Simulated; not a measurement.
# LiGd2As2: from a guess to a relaxed structure, part 2 of 3

Where does this trial cell of LiGd2As2 go when cell and atoms are let free?

DFT PBE, scalar-relativistic, plane waves, PAW. The steps go on from the part before.

### 4 Final relaxation

The end of the coarse run is made exact in the group found at a tolerance of 0.06 Å and reduced to its primitive cell.

File input.yaml:

```yaml
crystal:
  lattice:
    - [4.2017289839, 0.0, 0.0]
    - [0.0, 4.2017289839, 0.0]
    - [0.0, 0.0, 7.7393828094]
  atoms:
    - { symbol: Li, position: [0.0, 0.0, 0.0] }
    - { symbol: Gd, position: [0.5, 0.5, 0.7552857726], spin: 7.57 }
    - { symbol: Gd, position: [0.5, 0.5, 0.2447142274], spin: 7.57 }
    - { symbol: As, position: [0.5, 0.0, 0.5] }
    - { symbol: As, position: [0.0, 0.5, 0.5] }
basis:
  ecutwfc: 420
kpoints:
  mp_grid: { grid: [10, 10, 6] }
hamiltonian:
  xc: pbe
scf:
  occupations: { method: gaussian, width: 0.1 }
output:
  forces: true
  stress: true
  eigenvalues: true
  populations: true
  write_density: true
  write_potential: true
  elf: true
  volumetric_format: npy
magnetization:
  spin_polarized: true
relax:
  adjacent_minimum: "off"
  f_tol: 0.01
  max_steps: 80
  cell: { stress_tol: 0.05 }
```

On the command line:

```console
$ dft run input.yaml --threads 1 --pin off --max-ram 2048MiB --backend cpu --events-out ev --progress --plain --runs-dir out
```

What it wrote:

```text
Warning: RAYON_NUM_THREADS=1 ignored (pool sized by the plan → 1); use --threads N
Gd: projections on atomic orbitals take those of the free atom [Kr 4d10] 4f7 5s2 5p6 5d1 6s2, of charge +0.00 (hamiltonian.pseudopotentials.projection_atoms); the dataset's partial waves leave at most 2.5e-4 of an orbital's norm unspanned inside its sphere
Engine: dft, x86_64-unknown-linux-gnu
Pseudopotentials: kind: paw
Pseudopotential: Li, paw, valence charge 3, recommended cutoff 420 eV (normal), Li.paw
Pseudopotential: Gd, paw, valence charge 18, recommended cutoff 420 eV (normal), Gd.paw
Pseudopotential: As, paw, valence charge 15, recommended cutoff 420 eV (normal), As.paw
Functional definition: PBE
  parameter kappa = 0.804
  parameter beta = 0.06672455060314922
  exchange = pbe_x(kappa = kappa, mu = beta*pi^2/3)
  correlation = pbe_c(beta = beta)
Crystal: 5 atoms, lattice volume = 136.635 Å³
Basis set: ecut = 420 eV, 2645 PW (Γ), exchange–correlation on 60×60×108 points (8 copies of the dense FFT grid, shifted against one another)
Bands: 51, of which v1, the nominal top of the filled ones, is band 35 counted from 1 (34 counted from 0)
Symmetry: 16 space group operations
Space group: P4/mmm (ITA 123), of the structure as read, at distance tolerance 5.2e-5 Å
Magnetic group: BNS 123.339 (UNI 999), of the structure as read, at distance tolerance 5.2e-5 Å
k-points: 84 of 600
Non-local potential: Li, projectors of the file, l = 0: 3, l = 1: 2, l = 2: 1
Non-local potential: Gd, projectors of the file, l = 0: 3, l = 1: 2, l = 2: 2, l = 3: 3
Non-local potential: As, projectors of the file, l = 0: 2, l = 1: 2, l = 2: 3, l = 3: 1
PAW form: soft (Blöchl's): semilocal exchange-correlation on the pseudo side does not see the compensation charge
PAW one-centre angular grid: Li, 110 points (default); XC on 64 Gauss nodes
PAW one-centre angular grid: Gd, 590 points (default); XC on 64 Gauss nodes
PAW one-centre angular grid: As, 590 points (default); XC on 64 Gauss nodes
Initial density: superposition of atomic densities (chi_scale 0.1, normalization cell, long waves kept (reshape's long-wave potential 0.64 eV rms))
Starting moments: Σ|m| = 15.14 μB on 2 of 5 sites
Initial wavefunctions: pseudopotential atomic-orbital guess
Functional: x = pbe(κ = 0.804, μ = 0.2195149727645171), c = pbe(β = 0.06672455060314922)
SCF iter   1: F=—  HF=-28587.323644 eV  |F-HF|=—  |Δ(HF+E_count)|=         —  Δρ=3.42e-2 (↑3.42e-2 ↓2.63e-2)  dr2=2.47e1  dr2_m=1.11e-1  M=13.975 μB ∫|m|=14.179 μB  β_m=0.30  ethr=3.10e-3  ⟨swp⟩=6.4  Hψ=34953  notcnv=0
Mixer restart at iter 1: flushing history
preconditioner: auto → Kerker (q_TF=auto, 2.435 Å⁻¹)  [metal: Δε(μ)=0.004 eV  Ē_g=5.654 eV  σ=0.100 eV  W_gap=0.02  n_scr=36 (ndim 8)  ℏωp=17.7 eV  f_vac=0.000  D(μ)=9.46/eV (n_scr^D=108)]
spin=Collinear: Kerker preconditioning applied to the charge; magnetization (m = ρ↑ − ρ↓) channel mixes plain (no charge-response kernel on spin).
SCF iter   2: F=—  HF=-28585.351024 eV  |F-HF|=—  |Δ(HF+E_count)|=    1.97e0  Δρ=2.13e-2 (↑2.13e-2 ↓1.86e-2)  dr2=1.23e1  dr2_m=7.30e-2  M=13.953 μB ∫|m|=14.169 μB  β_m=0.49  ethr=3.10e-3  ⟨swp⟩=3.4  Hψ=16678  notcnv=0  defer=611
SCF iter   3: F=—  HF=-28583.884950 eV  |F-HF|=—  |Δ(HF+E_count)|=    1.47e0  Δρ=9.51e-3 (↑9.51e-3 ↓8.01e-3)  dr2=1.99e0  dr2_m=3.85e-2  M=13.953 μB ∫|m|=14.202 μB  β_m=0.49  ethr=3.10e-3  ⟨swp⟩=3.1  Hψ=15462  notcnv=0  defer=640
SCF iter   4: F=—  HF=-28583.675072 eV  |F-HF|=—  |Δ(HF+E_count)|=   2.10e-1  Δρ=8.34e-3 (↑4.47e-3 ↓8.34e-3)  dr2=3.08e-1  dr2_m=1.85e-2  M=14.114 μB ∫|m|=14.259 μB  β_m=0.75  ethr=2.89e-3  ⟨swp⟩=2.8  Hψ=11992  notcnv=0  defer=616
SCF iter   5: F=—  HF=-28583.756388 eV  |F-HF|=—  |Δ(HF+E_count)|=   8.13e-2  Δρ=2.77e-3 (↑2.23e-3 ↓2.77e-3)  dr2=3.50e-2  dr2_m=3.98e-3  M=14.324 μB ∫|m|=14.450 μB  β_m=0.70  ethr=4.47e-4  ⟨swp⟩=3.0  Hψ=18594  notcnv=0  defer=626
SCF iter   6: F=—  HF=-28583.735152 eV  |F-HF|=—  |Δ(HF+E_count)|=   2.12e-2  Δρ=1.40e-3 (↑1.40e-3 ↓1.06e-3)  dr2=8.78e-3  dr2_m=4.31e-4  M=14.395 μB ∫|m|=14.529 μB  β_m=0.80  ethr=5.07e-5  ⟨swp⟩=2.1  Hψ=16299  notcnv=0  defer=608
SCF iter   7: F=—  HF=-28583.738714 eV  |F-HF|=—  |Δ(HF+E_count)|=   3.56e-3  Δρ=5.91e-4 (↑3.42e-4 ↓5.91e-4)  dr2=9.60e-4  dr2_m=8.94e-5  M=14.392 μB ∫|m|=14.545 μB  β_m=0.90  ethr=1.27e-5  ⟨swp⟩=2.0  Hψ=15591  notcnv=0  defer=607
SCF iter   8: F=—  HF=-28583.740240 eV  |F-HF|=—  |Δ(HF+E_count)|=   1.53e-3  Δρ=2.12e-4 (↑1.74e-4 ↓2.12e-4)  dr2=3.49e-4  dr2_m=2.13e-5  M=14.396 μB ∫|m|=14.548 μB  β_m=0.95  ethr=1.39e-6  ⟨swp⟩=2.0  Hψ=15615  notcnv=0  defer=607
SCF iter   9: F=—  HF=-28583.740382 eV  |F-HF|=—  |Δ(HF+E_count)|=   1.43e-4  Δρ=9.28e-5 (↑7.22e-5 ↓9.28e-5)  dr2=4.03e-5  dr2_m=4.64e-6  M=14.407 μB ∫|m|=14.559 μB  β_m=0.98  ethr=5.06e-7  ⟨swp⟩=3.0  Hψ=14563  notcnv=0  defer=607
SCF iter  10: F=—  HF=-28583.740548 eV  |F-HF|=—  |Δ(HF+E_count)|=   1.66e-4  Δρ=3.34e-5 (↑2.50e-5 ↓3.34e-5)  dr2=6.02e-6  dr2_m=5.56e-7  M=14.414 μB ∫|m|=14.566 μB  β_m=0.99  ethr=5.84e-8  ⟨swp⟩=2.0  Hψ=14296  notcnv=0  defer=607
SCF iter  11: F=—  HF=-28583.740554 eV  |F-HF|=—  |Δ(HF+E_count)|=   5.49e-6  Δρ=1.44e-5 (↑1.44e-5 ↓1.37e-5)  dr2=1.51e-6  dr2_m=1.21e-7  M=14.416 μB ∫|m|=14.569 μB  β_m=0.99  ethr=8.72e-9  ⟨swp⟩=2.2  Hψ=11990  notcnv=0  defer=607
SCF iter  12: F=—  HF=-28583.740555 eV  |F-HF|=—  |Δ(HF+E_count)|=   9.15e-7  Δρ=9.07e-6 (↑8.48e-6 ↓9.07e-6)  dr2=4.26e-7  dr2_m=2.15e-8  M=14.418 μB ∫|m|=14.570 μB  β_m=0.81  ethr=2.19e-9  ⟨swp⟩=2.0  Hψ=13906  notcnv=0  defer=607
SCF iter  13: F=—  HF=-28583.740555 eV  |F-HF|=—  |Δ(HF+E_count)|=   1.01e-7  Δρ=3.54e-6 (↑3.25e-6 ↓3.54e-6)  dr2=2.41e-8  dr2_m=1.04e-8  M=14.418 μB ∫|m|=14.571 μB  β_m=0.91  ethr=6.17e-10  ⟨swp⟩=2.0  Hψ=14136  notcnv=0  defer=607
SCF iter  14: F=-28583.740555 eV  HF=-28583.740555 eV  |F-HF|=1.11e-8  |Δ(HF+E_count)|=   9.51e-8  Δρ=2.92e-6 (↑1.71e-6 ↓2.92e-6)  dr2=2.19e-8  dr2_m=3.49e-9  M=14.418 μB ∫|m|=14.571 μB  ethr=3.50e-11  ⟨swp⟩=14.9  Hψ=63710  notcnv=0
SCF 1 converged in 14 iterations: F = -28583.740555 eV  dr2 = 2.19e-8
relax step   1: F+E_penalty+E_count = -28583.74055481 eV  Δ(F+E_penalty+E_count) = +0.000e0 eV  max|allowed force component| = 8.428e-3 eV/Å  Δτ_max = 0.0000 Å  P = -0.162 GPa  Ω = 136.635 Å³  (14 SCF iters, dr2 threshold 1.00e-7 eV, accepted)
[... 19 lines left out ...]
relax step   2: F+E_penalty+E_count = -28583.74098517 eV  Δ(F+E_penalty+E_count) = -4.304e-4 eV  max|allowed force component| = 1.826e-3 eV/Å  Δτ_max = 0.0057 Å  P = +0.060 GPa  Ω = 135.766 Å³  energy of the carried Pulay correction = +1.158e-4 eV  (9 SCF iters, dr2 threshold 1.40e-7 eV, accepted)
[... 14 lines left out ...]
relax step   3: F+E_penalty+E_count = -28583.74099823 eV  Δ(F+E_penalty+E_count) = -1.307e-5 eV  max|allowed force component| = 2.291e-4 eV/Å  Δτ_max = 0.0016 Å  P = +0.001 GPa  Ω = 136.005 Å³  energy of the carried Pulay correction = +8.391e-5 eV  (9 SCF iters, dr2 threshold 1.43e-8 eV, accepted)
[... 11 lines left out ...]
relax step   4: F+E_penalty+E_count = -28583.74091823 eV  Δ(F+E_penalty+E_count) = +8.001e-5 eV  max|allowed force component| = 2.303e-4 eV/Å  Δτ_max = 0.0000 Å  P = +0.001 GPa  Ω = 136.005 Å³  stress off target by 2.57e-3 GPa  SCF on the basis re-selected at this cell (its energy is not comparable with the rows above)  (6 SCF iters)
basis re-selected at this cell: Δ(F+E_penalty+E_count) = +8.001e-5 eV, ΔP = -0.000 GPa vs the last step (what re-selecting the basis moved, of the pressure what is left beyond the Pulay correction that the steps carried, after the strain that the cell walked since its last selection, with what the two solves' SCF thresholds leave and, on support functions, any second-order correction that the steps lacked; it is no measure of the basis error at this ecutwfc). This SCF's stress stands 2.57e-3 GPa from its target on what of the cell is left free (relax.cell.stress_tol is 5.00e-2 GPa) and its largest allowed force component is 2.30e-4 eV/Å (relax.f_tol is 1.00e-2 eV/Å): within both
SCF converged after 6 iterations
Magnetization: 14.4195 μB (41.7097 up, 27.2903 down)
Absolute magnetization: 14.5694 μB (∫|ρ↑−ρ↓|, with the PAW one-centre terms)
Spin contamination: 0.0634 ħ² per cell (⟨S²⟩ above its minimum at these occupations)
Per-site moments (μB) at R_I (Å): [(0.055202865698183765, 1.4504124000445704), (6.952512257182139, 1.188582325359355), (6.952512257182138, 1.188582325359355), (-0.03462958495451411, 1.188582325359355), (-0.034629584954512696, 1.188582325359355)]
Free energy (F): -28583.740918 eV
Harris-Foulkes:  -28583.740918 eV  (|F-HF|=1.46e-11)
Internal energy: -28583.719904 eV  (E = F + TS)
E sigma→0 (E₀):  -28583.730411 eV
Entropy (-TS):   -0.021014 eV (-4.203 meV/atom)
Fermi energy:    9.254044 eV
--- Per-component energies (eV) ---
  E_band       = -737.149025
  E_kinetic    = 1030.530498
  E_local      = -10357.330746  (includes V_loc(G=0)·N_el)
  E_nonlocal   = -791.774714
  E_hartree    = 4907.953807
  E_xc         = -634.232270
  E_vxc        = -676.325647  (∫ρ·V_xc dr)
  E_paw        = -16591.988393  (= ΣΔE_a)
  E_vpaw       = 241.843868  (= ΣTr[D̂ρ^β])
  E_aug_tail   = 0.000033  (compensation charges beyond the density's cutoff)
  E_ewald      = -6146.878120
  E_smearing   = -0.021014  (= −TS)
  E_closure    = -0.000000  (closes the sum)
  Σ components = -28583.740918   (vs F -28583.740918, Δ=0.00e0)
--- Forces (eV/Å), atoms counted from 1 ---
  atom   1  Li    -0.00000000     0.00000000     0.00000000
  atom   2  Gd     0.00000000     0.00000000     0.00023031
  atom   3  Gd     0.00000000    -0.00000000    -0.00023031
  atom   4  As     0.00000000     0.00000000     0.00000000
  atom   5  As     0.00000000     0.00000000     0.00000000
  max |Σ_I F_I| component: 1.73e-18 eV/Å
--- Stress (GPa, compression-positive) ---
        0.002292       0.000000      -0.000000
        0.000000       0.002292      -0.000000
       -0.000000      -0.000000      -0.002568
  P = ⅓ Tr σ = 0.0007 GPa (0.007 kbar)
--- Band table (eV; the first three rows and the last of 168) ---
  k-point 0 ↑: bands = ["-37.1621", "-36.0332", "-36.0232", "-26.3827", "-26.3795", "-26.3568", "-26.3241", "-26.2769", "-26.2769", "-26.2287", "-26.2287", "-26.2091", "-26.1872", "-13.6697", "-13.4584", "-13.4584", "-13.4266", "-13.4266", "-13.4097", "-3.1526", "0.7321", "4.4403", "4.4403", "4.4707", "4.5406", "4.5452", "4.5563", "4.5563", "4.5634", "4.5634", "4.5715", "4.5845", "4.6034", "4.6034", "4.6682", "4.9736", "5.5681", "5.5681", "6.5627", "7.2834", "8.5142", "10.3392", "10.8578", "10.8578", "10.9496", "11.6740", "11.6740", "11.7843", "12.2828", "13.0554", "13.0554"]
[... 3 lines left out ...]
--- Relaxed structure (3 steps of the walk, 3 accepted, 1 SCFs on fresh bases) ---
  F+E_penalty+E_count = -28583.74091823 eV   max|allowed force component| = 2.303e-4 eV/Å   (the final SCF, on the basis selected at the relaxed cell)
  cell:  # Å, volume = 136.0052 Å³
    - [4.1984242803791245, -1.2569105608703493e-33, -3.6332570900158532e-34]
    - [-1.2569105608703493e-33, 4.1984242803791245, -1.1783536508159522e-34]
    - [-6.69228490755714e-34, -2.1704707808293426e-34, 7.715832427600333]
  atoms:
    - { symbol: Li, position: [1.4073438183889823e-34, 7.294913692436952e-35, 2.2414235329849166e-20] }
    - { symbol: Gd, position: [0.49999999999999994, 0.49999999999999994, 0.7558102059579787] }
    - { symbol: Gd, position: [0.49999999999999994, 0.49999999999999994, 0.24418979404202118] }
    - { symbol: As, position: [0.49999999999999994, -1.0433199260190248e-34, 0.49999999999999994] }
    - { symbol: As, position: [-1.2361111960277734e-35, 0.49999999999999994, 0.49999999999999994] }
--- Löwdin populations: 5 sites ---
  site symbol       q [e]    m [muB]
     0     Li      2.8350    -0.0225
     1     Gd     17.8373     7.2447
     2     Gd     17.8373     7.2447
     3     As     15.1110    -0.0432
     4     As     15.1110    -0.0432
  spilling = 0.003890 (of n_electrons = 69.000000)
```

Run time: 3.4 min. Hardware: 1 thread of Intel Xeon 6975P-C (Granite Rapids), shared host; peak memory 1 GiB.

The steps of the relaxation:

```csv
step,E - E(step 1) (eV/cell),largest force component (eV/Å),pressure (GPa),volume (Å³)
1,0.0000,0.0084,-0.16,136.64
2,-0.0004,0.0018,0.06,135.77
3,-0.0004,0.0002,0.00,136.01
4,-0.0004,0.0002,0.00,136.01
```

Step 1 is the start. Step 4 repeats the geometry before it on a plane-wave basis chosen anew for that cell, so its energy need not be comparable with the rows above.

|  | before | after | change |
| --- | --- | --- | --- |
| a (Å) | 4.202 | 4.198 | -0.1 % |
| b (Å) | 4.202 | 4.198 | -0.1 % |
| c (Å) | 7.739 | 7.716 | -0.3 % |
| volume (Å³/atom) | 27.33 | 27.20 | -0.5 % |
| shortest distance (Å) | 2.884 | 2.881 | -0.1 % |
| space group (0.01 Å) | P4/mmm | P4/mmm | same |

The run keeps the 16 symmetry operations of the start, so it could not have lowered the symmetry.

By site:

| atom | moment in the atom's sphere (μB) | Löwdin electrons |
| --- | --- | --- |
| Li1 | 0.06 | 2.84 |
| Gd2 | 6.95 | 17.84 |
| Gd3 | 6.95 | 17.84 |
| As4 | -0.03 | 15.11 |
| As5 | -0.03 | 15.11 |

The Löwdin counts miss 0.27 of the 69 electrons, which the atomic orbitals do not span, so they are no charges.

Density in a lattice plane of the grid's cell (edges 4.20 and 7.72 Å, at 0.500 of the third edge), which holds Gd and As.

Values in e/Å³, 12 rows by 6 columns:
```
 0.06  0.07  0.13  0.24  0.13  0.07
 0.06  0.09  1.11  4.74  1.11  0.09
 0.09  0.15  2.99 12.93  2.99  0.15
 0.28  0.23  0.81  3.12  0.81  0.23
 2.76  0.62  0.20  0.19  0.20  0.62
29.36  1.87  0.21  0.12  0.21  1.87
 2.76  0.62  0.20  0.19  0.20  0.62
 0.28  0.23  0.81  3.12  0.81  0.23
 0.09  0.15  2.99 12.93  2.99  0.15
 0.06  0.09  1.11  4.74  1.11  0.09
 0.06  0.07  0.13  0.24  0.13  0.07
 0.06  0.06  0.07  0.07  0.07  0.06
```
Columns run along the first of these edges and rows up along the second, over one cell in 6 and 12 even steps from the bottom left corner. Atoms in the plane (fractional): Gd at (0.50, 0.76), Gd at (0.50, 0.24), As at (1.00, 0.50).

ELF in the same plane.

Ten even steps from ' ' (0.08) to '@' (0.83):
```
@@%%##==..          ..==##%%
##**--    ..------..    --**
==::    --##@@@@@@##--    ::
::..  ..##@@@@##@@@@##..  ..
--::  ::##@@##::##@@##::  ::
%%**::..++@@@@@@@@@@++..::**
@@@@##--..==##%%##==..--##@@
%%%%%%**::  ......  ::**%%%%
::==####++::      ::++####==
::::++##**--......--**##++::
::==####++::      ::++####==
%%%%%%**::  ......  ::**%%%%
@@@@##--..==##%%##==..--##@@
%%**::..++@@@@@@@@@@++..::**
--::  ::##@@##::##@@##::  ::
::..  ..##@@@@##@@@@##..  ..
==::    --##@@@@@@##--    ::
##**--    ..------..    --**
@@%%##==..          ..==##%%
@@@@%%##==::......::==##%%@@
```
Columns run along the first of these edges and rows up along the second, over one cell in 14 and 20 even steps from the bottom left corner. Atoms in the plane (fractional): Gd at (0.50, 0.76), Gd at (0.50, 0.24), As at (1.00, 0.50).

Both are smooth fields of the valence electrons: close to the nuclei they are not physical.

Spin density (up less down) in a lattice plane of the grid's cell (edges 4.20 and 7.72 Å, at 0.500 of the third edge), which holds Gd and As.

Values in e/Å³, 12 rows by 6 columns:
```
 0.01  0.01  0.03  0.05  0.03  0.01
 0.01  0.01  0.18  2.33  0.18  0.01
 0.01  0.01  0.91 13.21  0.91  0.01
 0.00  0.00  0.08  1.00  0.08  0.00
-0.01 -0.01  0.01  0.02  0.01 -0.01
 0.01 -0.01  0.00  0.01  0.00 -0.01
-0.01 -0.01  0.01  0.02  0.01 -0.01
 0.00  0.00  0.08  1.00  0.08  0.00
 0.01  0.01  0.91 13.21  0.91  0.01
 0.01  0.01  0.18  2.33  0.18  0.01
 0.01  0.01  0.03  0.05  0.03  0.01
 0.01  0.01  0.02  0.03  0.02  0.01
```
Columns run along the first of these edges and rows up along the second, over one cell in 6 and 12 even steps from the bottom left corner. Atoms in the plane (fractional): Gd at (0.50, 0.76), Gd at (0.50, 0.24), As at (1.00, 0.50).

Outside the cores ELF peaks at 0.81 between the atoms, 1.8 Å from Li; 0.81 beside As, off the lines to its neighbours, 1.3 Å from As.

[end of part 2 of 3]
